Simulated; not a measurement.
# GeH+ (singlet): correlated methods under varied settings at distance Ge1–H2 = 1.434 Å

What do other methods and options give for GeH+ (singlet) at this geometry, and how long do they take?

The runs use an electronic-structure code, Gaussian basis; the settings change from run to run.

21 further runs of the same task are left out: 15 that didn't finish, 6 set aside as unsound or not needed.

## (1) What is computed

The geometry derives from a PBE0/def2-TZVP stationary point (not a proven minimum). One bond is set to the value named and the two fragments are kept rigid. No spin-orbit coupling is included. The filled d shell of Ge may be among the frozen orbitals whatever the setting's name suggests; the logs give the count.

2 atoms, charge 1, spin multiplicity 1.

Atoms are counted from 1 here; the program's logs count them from 0.

Bond lengths: Ge1–H2 1.434 Å.

## (2) MP2 on RHF/x2c-TZVPPall

File in.yaml:

```yaml
crystal:
  periodic: [false, false, false]
  atoms:
    - {symbol: Ge, position_ang: [0.000000, 0.000000, 0.000000]}
    - {symbol: H, position_ang: [0.000000, 0.000000, 1.434000]}
basis:
  gaussian: {orbitals: x2c-TZVPPall}
total_charge: 1
magnetization: {spin_polarized: false}
correlation: {method: mp2, electrons: all}
```

On the command line:

```console
$ dft run in.yaml --threads 1 --pin off --events-out ev --progress --plain --max-ram 2393MiB
```

What it wrote:

```text
Functional definition: HF
  name "HF"
  cite "Fock, Z. Phys. 61, 126 (1930) doi:10.1007/BF01340294"
  parent pbe
  exchange = exact_x
  correlation = 0
397 factors; integrals over basis functions are off by at most 1.2e-3 eV
mean field evaluation 1: about -57071.7211 eV, gradient 1.0e1 eV
mean field evaluation 2: about -57071.7205 eV, gradient 1.0e1 eV
mean field evaluation 4: about -57072.0224 eV, gradient 1.4e0 eV
mean field evaluation 8: about -57072.0278 eV, gradient 6.0e-4 eV
mean field -57072.02780834 eV, -2097.3583371467 hartree, gradient 2.3e-6 eV, S^2 0.000000; 0 other end points of the search recorded, 0 dependent functions left out
reference -57072.02780834 eV, -2097.3583371467 hartree; 16, 16 occupied and 46, 46 virtual orbitals, 397 factors
second order -9.57768958 eV of doubles, -0.00000000 eV of singles
Total energy: -57081.60549792 eV, -2097.7103107469 hartree
Relativity: scalar
```

Wall time 0.45 s (1 thread of Arm Neoverse V1, shared host).

## (3) CASCI(4,6)/6-31G

File in.yaml:

```yaml
crystal:
  periodic: [false, false, false]
  atoms:
    - {symbol: Ge, position_ang: [0.000000, 0.000000, 0.000000]}
    - {symbol: H, position_ang: [0.000000, 0.000000, 1.434000]}
basis:
  gaussian: {orbitals: 6-31G}
total_charge: 1
correlation: {active_space: {window: {electrons: 4, orbitals: 6}, fixed_orbitals: true}}
output: {forces: true}
```

Same command.

What it wrote:

```text
Functional definition: HF
  name "HF"
  cite "Fock, Z. Phys. 61, 126 (1930) doi:10.1007/BF01340294"
  parent pbe
  exchange = exact_x
  correlation = 0
282 factors; integrals over basis functions are off by at most 6.2e-4 eV
mean field evaluation 1: about -56470.9812 eV, gradient 7.5e0 eV
mean field evaluation 2: about -56470.9812 eV, gradient 7.5e0 eV
mean field evaluation 4: about -56471.1915 eV, gradient 8.9e-1 eV
mean field evaluation 8: about -56471.1931 eV, gradient 5.2e-7 eV
mean field -56471.19307656 eV, -2075.2780680141 hartree, gradient 3.7e-6 eV, S^2 0.000000; 0 other end points of the search recorded, 0 dependent functions left out
reference -56471.19307656 eV, -2075.2780680141 hartree; 16, 16 occupied and 15, 15 virtual orbitals, 282 factors
state -56471.68843479 eV, -2075.2962720935 hartree
the calculation of the forces begins
Total energy: -56471.68843479 eV, -2075.2962720935 hartree
Atom 0 at     0.000000     0.000000     0.000000 Å, force    -0.000000     0.000000    -3.631924 eV/Å
Atom 1 at     0.000000     0.000000     1.434000 Å, force     0.000000    -0.000000     3.631924 eV/Å
Dipole moment:     0.000000     0.000000     0.116188 e Å
```

It took 0.33 s on 1 thread of Arm Neoverse V1, shared host.

From the report: 69 determinants; active occupations 1.99, 1.95, 0.02, 0.02, 0.01, 0.00.

## (4) CCSD(T) on RHF/def2-SVPD

File in.yaml:

```yaml
crystal:
  periodic: [false, false, false]
  atoms:
    - {symbol: Ge, position_ang: [0.000000, 0.000000, 0.000000]}
    - {symbol: H, position_ang: [0.000000, 0.000000, 1.434000]}
basis:
  gaussian: {orbitals: def2-SVPD}
total_charge: 1
magnetization: {spin_polarized: false}
correlation: {method: ccsd_t, electrons: outside_noble_gas}
output: {forces: true}
```

Same command.

What it wrote (excerpt; [...] marks lines left out):

```text
Functional definition: HF
  name "HF"
  cite "Fock, Z. Phys. 61, 126 (1930) doi:10.1007/BF01340294"
  parent pbe
[...]
450 factors; integrals over basis functions are off by at most 1.3e-3 eV
[...]
mean field -56473.31704579 eV, -2075.3561224437 hartree, gradient 1.4e-6 eV, S^2 0.000000; 0 other end points of the search recorded, 0 dependent functions left out
14 core orbitals not correlated: weight in the atoms' cores, before any rotation towards them, 0.999 or more for the frozen orbitals, at most 0.000 for the correlated occupied ones
reference -56473.31704579 eV, -2075.3561224437 hartree; 2, 2 occupied and 30, 30 virtual orbitals, 450 factors
second order -1.51165900 eV of doubles, -0.00000000 eV of singles
cycle   1  -1.88507545 eV  change   -3.7e-1 eV  update   5.7e-2
[...]
cycle   9  -2.07858318 eV  change    2.3e-6 eV  update   1.0e-6
perturbative correction -0.02550276 eV, -0.0009372090 hartree
[...]
Total energy: -56475.42113172 eV, -2075.4334461755 hartree
Atom 0 at     0.000000     0.000000     0.000000 Å, force    -0.000000     0.000000    -3.232531 eV/Å
Atom 1 at     0.000000     0.000000     1.434000 Å, force     0.000000    -0.000000     3.232531 eV/Å
Dipole moment:    -0.000000     0.000000     0.118617 e Å
```

It took 0.87 s on 1 thread of Arm Neoverse V1, shared host.

From the report: correlation -2.1041 eV; T1 0.010; largest double amplitude 0.08.

## (5) CCSDT(Q) on RHF/STO-3G

File in.yaml:

```yaml
crystal:
  periodic: [false, false, false]
  atoms:
    - {symbol: Ge, position_ang: [0.000000, 0.000000, 0.000000]}
    - {symbol: H, position_ang: [0.000000, 0.000000, 1.434000]}
basis:
  gaussian: {orbitals: STO-3G}
total_charge: 1
magnetization: {spin_polarized: false}
correlation: {method: ccsdt_q, electrons: outside_noble_gas}
accuracy: high
output: {forces: true}
```

Launched as before.

What it wrote (excerpt; [...] marks lines left out):

```text
Functional definition: HF
  name "HF"
  cite "Fock, Z. Phys. 61, 126 (1930) doi:10.1007/BF01340294"
  parent pbe
[...]
209 factors; integrals over basis functions are off by at most 2.4e-8 eV
[...]
mean field -55839.33921964 eV, -2052.0578670583 hartree, gradient 1.8e-8 eV, S^2 0.000000; 0 other end points of the search recorded, 0 dependent functions left out
14 core orbitals not correlated: weight in the atoms' cores, before any rotation towards them, 0.943 or more for the frozen orbitals, at most 0.040 for the correlated occupied ones
reference -55839.33921964 eV, -2052.0578670583 hartree; 2, 2 occupied and 3, 3 virtual orbitals, 209 factors
second order -0.68665790 eV of doubles, -0.00000000 eV of singles
cycle   1  -0.94376041 eV  change   -2.6e-1 eV  update   5.8e-2
[...]
cycle  15  -1.13111829 eV  change  -3.0e-10 eV  update  3.7e-10
perturbative correction -0.00093755 eV, -0.0000344544 hartree
[...]
Total energy: -55840.47127549 eV, -2052.0994693432 hartree
Atom 0 at     0.000000     0.000000     0.000000 Å, force     0.000000     0.000000    -1.852437 eV/Å
Atom 1 at     0.000000     0.000000     1.434000 Å, force    -0.000000    -0.000000     1.852437 eV/Å
Dipole moment:     0.000000     0.000000     0.136599 e Å
```

It took 0.36 s on 1 thread of Arm Neoverse V1, shared host.

From the report: correlation -1.1321 eV; T1 0.009; largest double amplitude 0.10.

## (6) MP2 on UHF/cc-pVDZ

File in.yaml:

```yaml
crystal:
  periodic: [false, false, false]
  atoms:
    - {symbol: Ge, position_ang: [0.000000, 0.000000, 0.000000]}
    - {symbol: H, position_ang: [0.000000, 0.000000, 1.434000]}
basis:
  gaussian: {orbitals: cc-pVDZ}
total_charge: 1
magnetization: {spin_polarized: true, initial_magnetization: 0}
correlation: {method: mp2, electrons: outside_noble_gas}
output: {forces: true}
```

The command is unchanged.

What it wrote (excerpt; [...] marks lines left out):

```text
Functional definition: HF
  name "HF"
  cite "Fock, Z. Phys. 61, 126 (1930) doi:10.1007/BF01340294"
  parent pbe
[...]
373 factors; integrals over basis functions are off by at most 8.9e-4 eV
[...]
mean field -56479.63111468 eV, -2075.5881601956 hartree, gradient 4.0e-6 eV, S^2 0.000000; 2 other end points of the search recorded, 0 dependent functions left out
14 core orbitals not correlated: weight in the atoms' cores, before any rotation towards them, 0.999 or more for the frozen orbitals, at most 0.000 for the correlated occupied ones
reference -56479.63111468 eV, -2075.5881601956 hartree; 2, 2 occupied and 16, 16 virtual orbitals, 373 factors
second order -1.45174763 eV of doubles, -0.00000000 eV of singles
[...]
Total energy: -56481.08286232 eV, -2075.6415109372 hartree
Atom 0 at     0.000000     0.000000     0.000000 Å, force     0.000000    -0.000000    -3.180922 eV/Å
Atom 1 at     0.000000     0.000000     1.434000 Å, force    -0.000000     0.000000     3.180922 eV/Å
Dipole moment:     0.000000     0.000000     0.130787 e Å
```

Wall time 0.6 s (1 thread of Arm Neoverse V1, shared host).

From the report: ⟨S²⟩ of the determinant 0.000 (pure singlet: 0.00).

(Continued in part 2 of 2.)
